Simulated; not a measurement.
**C5H8O2: a spread of methods and bases**

Aim: run C5H8O2 under a spread of inputs, and see what each costs and gives.

Program: an electronic-structure code, Gaussian basis. Level of theory: the settings change from run to run. These are calculated values, not measurements.

**1. The relaxed structure**

The structure was relaxed beforehand with PBE0-D4 in a triple-zeta def2 set.

15 atoms, charge 0, spin multiplicity 1.

Atoms are counted from 1 here; the program's logs count them from 0.

Bond lengths: C1–C2 1.513 Å, C1–H8 1.091 Å, C1–H9 1.091 Å, C1–H10 1.091 Å, C2–C3 1.504 Å, C2–H11 1.098 Å, C2–H12 1.098 Å, C3–O4 1.205 Å, C3–C5 1.520 Å, C5–C6 1.509 Å, C5–H13 1.090 Å, C5–H14 1.095 Å, C6–O7 1.198 Å, C6–H15 1.108 Å. Angles: C2–C1–H8 110.9°, C2–C1–H9 110.7°, C2–C1–H10 110.9°, H8–C1–H9 108.5°, H8–C1–H10 107.2°, H9–C1–H10 108.5°, C1–C2–C3 113.9°, C1–C2–H11 111.9°, C1–C2–H12 111.7°, C3–C2–H11 107.0°, C3–C2–H12 107.1°, H11–C2–H12 104.5°, C2–C3–O4 123.3°, C2–C3–C5 116.4°, O4–C3–C5 120.3°, C3–C5–C6 109.5°, C3–C5–H13 113.5°, C3–C5–H14 106.8° and more.

**2. wB97M-V/6-31G**

Options: multiplicity 3.

Contents of in.yaml:

```yaml
crystal:
  periodic: [false, false, false]
  atoms:
    - {symbol: C, position_ang: [-1.162779, 0.509985, 1.958044]}
    - {symbol: C, position_ang: [-0.311012, -0.332691, 1.034976]}
    - {symbol: C, position_ang: [0.318858, 0.441515, -0.089595]}
    - {symbol: O, position_ang: [0.169774, 1.627541, -0.241613]}
    - {symbol: C, position_ang: [1.143382, -0.360501, -1.083387]}
    - {symbol: C, position_ang: [0.482779, -0.312101, -2.439503]}
    - {symbol: O, position_ang: [0.211981, -1.285316, -3.083582]}
    - {symbol: H, position_ang: [-1.979518, 0.982958, 1.411051]}
    - {symbol: H, position_ang: [-1.589268, -0.101557, 2.754773]}
    - {symbol: H, position_ang: [-0.573419, 1.307674, 2.412331]}
    - {symbol: H, position_ang: [-0.885725, -1.150116, 0.579715]}
    - {symbol: H, position_ang: [0.501115, -0.834834, 1.576486]}
    - {symbol: H, position_ang: [1.291490, -1.398398, -0.786612]}
    - {symbol: H, position_ang: [2.110743, 0.145380, -1.174125]}
    - {symbol: H, position_ang: [0.249801, 0.709661, -2.799560]}
basis:
  gaussian: {orbitals: 6-31G}
magnetization: {spin_polarized: true, initial_magnetization: 2}
hamiltonian: {xc: {name: wB97M-V}}
output: {forces: true}
```

Started as:

```
dft run in.yaml --threads 4 --pin off --events-out ev --progress --plain --max-ram 11315MiB
```

What it wrote (excerpt; [...] marks lines left out):

```text
Functional definition: wB97M-V
  name "wB97M-V"
  cite "Mardirossian & Head-Gordon, J. Chem. Phys. 144, 214110 (2016) doi:10.1063/1.4952647"
  cite "Becke, J. Chem. Phys. 107, 8554 (1997) doi:10.1063/1.475007"
  cite "Vydrov & Van Voorhis, J. Chem. Phys. 133, 244103 (2010) doi:10.1063/1.3521275"
  # Of w^i u^j: cxij and so on, Table III.
[...]
  gx(w, u) = 1 - cx + cx01*u + cx10*w
  gss(w, u) = css00 + css04*u^4 + css10*w + css20*w^2 + css43*w^4*u^3
  gos(w, u) = cos00 + cos10*w + (cos20 + cos21*u)*w^2 + (cos60 + cos61*u)*w^6
[...]
      + integral(e_c_pw_mod_opposite_spin*gos(b97_w_opposite, b97_u_opposite)) + vv10(b, c)
1041 factors; integrals over basis functions are off by at most 2.2e-4 eV
372 factors; integrals over basis functions are off by at most 3.5e-6 eV
[...]
mean field -9398.56165818 eV, -345.3907703642 hartree, gradient 6.1e-5 eV, S^2 2.005564; 0 other end points of the search recorded, 0 dependent functions left out
[...]
reference -9398.56169054 eV, -345.3907715534 hartree; 28, 26 occupied and 51, 53 virtual orbitals, 1041 factors
Total energy: -9398.56169054 eV, -345.3907715534 hartree
Atom 0 at    -1.162779     0.509985     1.958044 Å, force    -0.140499     0.110540     0.158813 eV/Å
Atom 1 at    -0.311012    -0.332691     1.034976 Å, force     0.149480    -0.340592    -0.078875 eV/Å
Atom 2 at     0.318858     0.441515    -0.089595 Å, force     0.087678    -2.584178     0.292579 eV/Å
Atom 3 at     0.169774     1.627541    -0.241613 Å, force    -0.304683     2.761004    -0.349108 eV/Å
Atom 4 at     1.143382    -0.360501    -1.083387 Å, force     0.502680     0.081068    -0.084458 eV/Å
Atom 5 at     0.482779    -0.312101    -2.439503 Å, force     1.630145     8.197708     4.661069 eV/Å
Atom 6 at     0.211981    -1.285316    -3.083582 Å, force    -2.153860    -7.675867    -5.106452 eV/Å
Atom 7 at    -1.979518     0.982958     1.411051 Å, force    -0.076543     0.051284    -0.054016 eV/Å
Atom 8 at    -1.589268    -0.101557     2.754773 Å, force    -0.047584    -0.031632     0.078947 eV/Å
Atom 9 at    -0.573419     1.307674     2.412331 Å, force     0.050950     0.082740     0.042744 eV/Å
Atom 10 at    -0.885725    -1.150116     0.579715 Å, force    -0.107026    -0.034886    -0.023515 eV/Å
Atom 11 at     0.501115    -0.834834     1.576486 Å, force     0.062314    -0.023297     0.129769 eV/Å
Atom 12 at     1.291490    -1.398398    -0.786612 Å, force     0.035420    -0.048631     0.152342 eV/Å
Atom 13 at     2.110743     0.145380    -1.174125 Å, force     0.329135    -0.114965     0.210086 eV/Å
Atom 14 at     0.249801     0.709661    -2.799560 Å, force    -0.017608    -0.430295    -0.029925 eV/Å
Dipole moment:     0.135979    -0.298703     0.318586 e Å
```

Wall time 12 s (4 threads of Arm Neoverse V2, shared host); peak memory 0.5 GiB.

Largest force 9.570 eV/Å, dipole 2.20 D, ⟨S²⟩ 2.006.

**3. r2SCAN/cc-pVDZ**

Options: a grid of angular degree 47.

Changes to in.yaml since step 2:

```diff
@@ -19,5 +19,3 @@
 basis:
-  gaussian: {orbitals: 6-31G}
-magnetization: {spin_polarized: true, initial_magnetization: 2}
-hamiltonian: {xc: {name: wB97M-V}}
-output: {forces: true}
+  gaussian: {orbitals: cc-pVDZ, final_grid: {core_spheres: 20, valence_spheres: 16, degree: 47}}
+hamiltonian: {xc: {name: r2SCAN}}
```

The command is unchanged.

What it wrote:

```text
Functional definition: r2SCAN
  name "r2SCAN"
  cite "Furness, Kaplan, Ning, Perdew & Sun, J. Phys. Chem. Lett. 11, 8208 (2020) doi:10.1021/acs.jpclett.0c02405"
  cite "Furness, Kaplan, Ning, Perdew & Sun, J. Phys. Chem. Lett. 11, 9248 (2020) doi:10.1021/acs.jpclett.0c03077"
  parent r2scan
  parameter k0 = 0.174
  parameter k1 = 0.065
  parameter a1 = 4.9479
  exchange = r2scan_x(k0 = k0, k1 = k1, a1 = a1)
  correlation = r2scan_c
1634 factors; their error is unknown
mean field evaluation 1: about -9394.0622 eV, gradient 6.9e1 eV
mean field evaluation 2: about -9383.3131 eV, gradient 1.0e2 eV
mean field evaluation 4: about -9404.6231 eV, gradient 4.3e0 eV
mean field evaluation 8: about -9404.6712 eV, gradient 2.4e-1 eV
mean field evaluation 16: about -9404.5964 eV, gradient 2.6e-4 eV
mean field -9404.59637182 eV, -345.6125420002 hartree, gradient 2.3e-5 eV, S^2 0.000000; 0 other end points of the search recorded, 0 dependent functions left out
reference -9404.59638191 eV, -345.6125423707 hartree; 27, 27 occupied and 111, 111 virtual orbitals, 1634 factors
Total energy: -9404.59638191 eV, -345.6125423707 hartree
```

It took 3.3 s on 4 threads of Arm Neoverse V2, shared host.

**4. B3LYP5/def2-TZVPP**

Changes to in.yaml since step 3:

```diff
@@ -19,3 +19,4 @@
 basis:
-  gaussian: {orbitals: cc-pVDZ, final_grid: {core_spheres: 20, valence_spheres: 16, degree: 47}}
-hamiltonian: {xc: {name: r2SCAN}}
+  gaussian: {orbitals: def2-TZVPP}
+hamiltonian: {xc: {name: B3LYP5}}
+output: {forces: true}
```

The command is unchanged.

What it wrote (excerpt; [...] marks lines left out):

```text
Functional definition: B3LYP5
  name "B3LYP5"
  cite "Stephens, Devlin, Chabalowski & Frisch, J. Phys. Chem. 98, 11623 (1994) doi:10.1021/j100096a001"
  cite "Becke, Phys. Rev. A 38, 3098 (1988) doi:10.1103/PhysRevA.38.3098"
  cite "Lee, Yang & Parr, Phys. Rev. B 37, 785 (1988) doi:10.1103/PhysRevB.37.785"
  cite "Vosko, Wilk & Nusair, Can. J. Phys. 58, 1200 (1980) doi:10.1139/p80-159"
[...]
1674 factors; their error is unknown
[...]
mean field -9407.80268618 eV, -345.7303718792 hartree, gradient 1.7e-5 eV, S^2 0.000000; 0 other end points of the search recorded, 0 dependent functions left out
[...]
reference -9407.80299184 eV, -345.7303831121 hartree; 27, 27 occupied and 302, 302 virtual orbitals, 1674 factors
Total energy: -9407.80299184 eV, -345.7303831121 hartree
Atom 0 at    -1.162779     0.509985     1.958044 Å, force    -0.154626     0.118393     0.179338 eV/Å
[...]
Atom 5 at     0.482779    -0.312101    -2.439503 Å, force     0.004902     0.272603    -0.047106 eV/Å
Atom 6 at     0.211981    -1.285316    -3.083582 Å, force    -0.088695    -0.265294    -0.208546 eV/Å
Atom 7 at    -1.979518     0.982958     1.411051 Å, force     0.019081    -0.014929     0.037166 eV/Å
Atom 8 at    -1.589268    -0.101557     2.754773 Å, force     0.006067     0.030499    -0.018247 eV/Å
Atom 9 at    -0.573419     1.307674     2.412331 Å, force    -0.034914    -0.027879    -0.001355 eV/Å
Atom 10 at    -0.885725    -1.150116     0.579715 Å, force     0.011090     0.021955     0.037082 eV/Å
Atom 11 at     0.501115    -0.834834     1.576486 Å, force    -0.038181     0.009874    -0.003107 eV/Å
Atom 12 at     1.291490    -1.398398    -0.786612 Å, force     0.009123     0.049487    -0.019077 eV/Å
Atom 13 at     2.110743     0.145380    -1.174125 Å, force    -0.020253    -0.037647     0.007139 eV/Å
Atom 14 at     0.249801     0.709661    -2.799560 Å, force     0.007122    -0.050680    -0.001274 eV/Å
Dipole moment:     0.182180    -0.154778     0.481683 e Å
```

It took 7.5 s on 4 threads of Arm Neoverse V2, shared host; peak memory 1.1 GiB.

Largest force 0.362 eV/Å, dipole 2.58 D.

**5. BLYP/x2c-TZVPPall**

Options: atoms shaken by 0.08 Å, D3(BJ) dispersion.

Contents of in.yaml:

```yaml
crystal:
  periodic: [false, false, false]
  atoms:
    - {symbol: C, position_ang: [-1.228035, 0.530067, 1.912384]}
    - {symbol: C, position_ang: [-0.293098, -0.195857, 1.090265]}
    - {symbol: C, position_ang: [0.218773, 0.430562, 0.005729]}
    - {symbol: O, position_ang: [0.189698, 1.692987, -0.255247]}
    - {symbol: C, position_ang: [1.144211, -0.179944, -1.118873]}
    - {symbol: C, position_ang: [0.487627, -0.209777, -2.477867]}
    - {symbol: O, position_ang: [0.159181, -1.304896, -3.074205]}
    - {symbol: H, position_ang: [-1.912645, 1.066755, 1.317071]}
    - {symbol: H, position_ang: [-1.439372, -0.054577, 2.862369]}
    - {symbol: H, position_ang: [-0.537801, 1.317291, 2.419432]}
    - {symbol: H, position_ang: [-1.007523, -1.234921, 0.563372]}
    - {symbol: H, position_ang: [0.484496, -0.763179, 1.730923]}
    - {symbol: H, position_ang: [1.202609, -1.213943, -0.694153]}
    - {symbol: H, position_ang: [2.111696, 0.192406, -1.139389]}
    - {symbol: H, position_ang: [0.251088, 0.717511, -2.770818]}
basis:
  gaussian: {orbitals: x2c-TZVPPall}
hamiltonian: {xc: {name: BLYP}, dispersion: d3bj}
output: {forces: true}
```

Same command.

What it wrote (excerpt; [...] marks lines left out):

```text
Functional definition: BLYP
  name "BLYP"
  cite "Becke, Phys. Rev. A 38, 3098 (1988) doi:10.1103/PhysRevA.38.3098"
  cite "Lee, Yang & Parr, Phys. Rev. B 37, 785 (1988) doi:10.1103/PhysRevB.37.785"
[...]
1674 factors; their error is unknown
[...]
mean field -9412.09795664 eV, -345.8882201575 hartree, gradient 3.0e-5 eV, S^2 0.000000; 0 other end points of the search recorded, 0 dependent functions left out
[...]
reference -9412.09837777 eV, -345.8882356336 hartree; 27, 27 occupied and 302, 302 virtual orbitals, 1674 factors
Total energy: -9412.76669240 eV, -345.9127957435 hartree
Relativity: scalar
Atom 0 at    -1.228035     0.530067     1.912384 Å, force     2.339601     1.688130     4.274310 eV/Å
Atom 1 at    -0.293098    -0.195857     1.090265 Å, force    -2.117198    -7.254530     1.718211 eV/Å
[...]
Atom 5 at     0.487627    -0.209777    -2.477867 Å, force    -0.263800    -7.040998     0.524657 eV/Å
Atom 6 at     0.159181    -1.304896    -3.074205 Å, force     1.070840     3.806446     1.645656 eV/Å
Atom 7 at    -1.912645     1.066755     1.317071 Å, force    -1.554377     0.387270    -0.082615 eV/Å
Atom 8 at    -1.439372    -0.054577     2.862369 Å, force    -1.016583     0.423920    -1.410564 eV/Å
Atom 9 at    -0.537801     1.317291     2.419432 Å, force    -1.146726    -0.332425    -0.745265 eV/Å
Atom 10 at    -1.007523    -1.234921     0.563372 Å, force     1.965667     2.149664     1.037477 eV/Å
Atom 11 at     0.484496    -0.763179     1.730923 Å, force    -0.781591     0.617648    -1.130226 eV/Å
Atom 12 at     1.202609    -1.213943    -0.694153 Å, force     0.558378    -0.105648    -1.118111 eV/Å
Atom 13 at     2.111696     0.192406    -1.139389 Å, force     1.718527     1.433756     0.178974 eV/Å
Atom 14 at     0.251088     0.717511    -2.770818 Å, force    -1.138892     3.703626    -2.071916 eV/Å
Dipole moment:     0.115304    -0.088962     0.682678 e Å
```

It took 4.8 s on 4 threads of Arm Neoverse V2, shared host; peak memory 0.49 GiB.

Largest force 10.533 eV/Å, dipole 3.35 D.

[end of part 1 of 2]
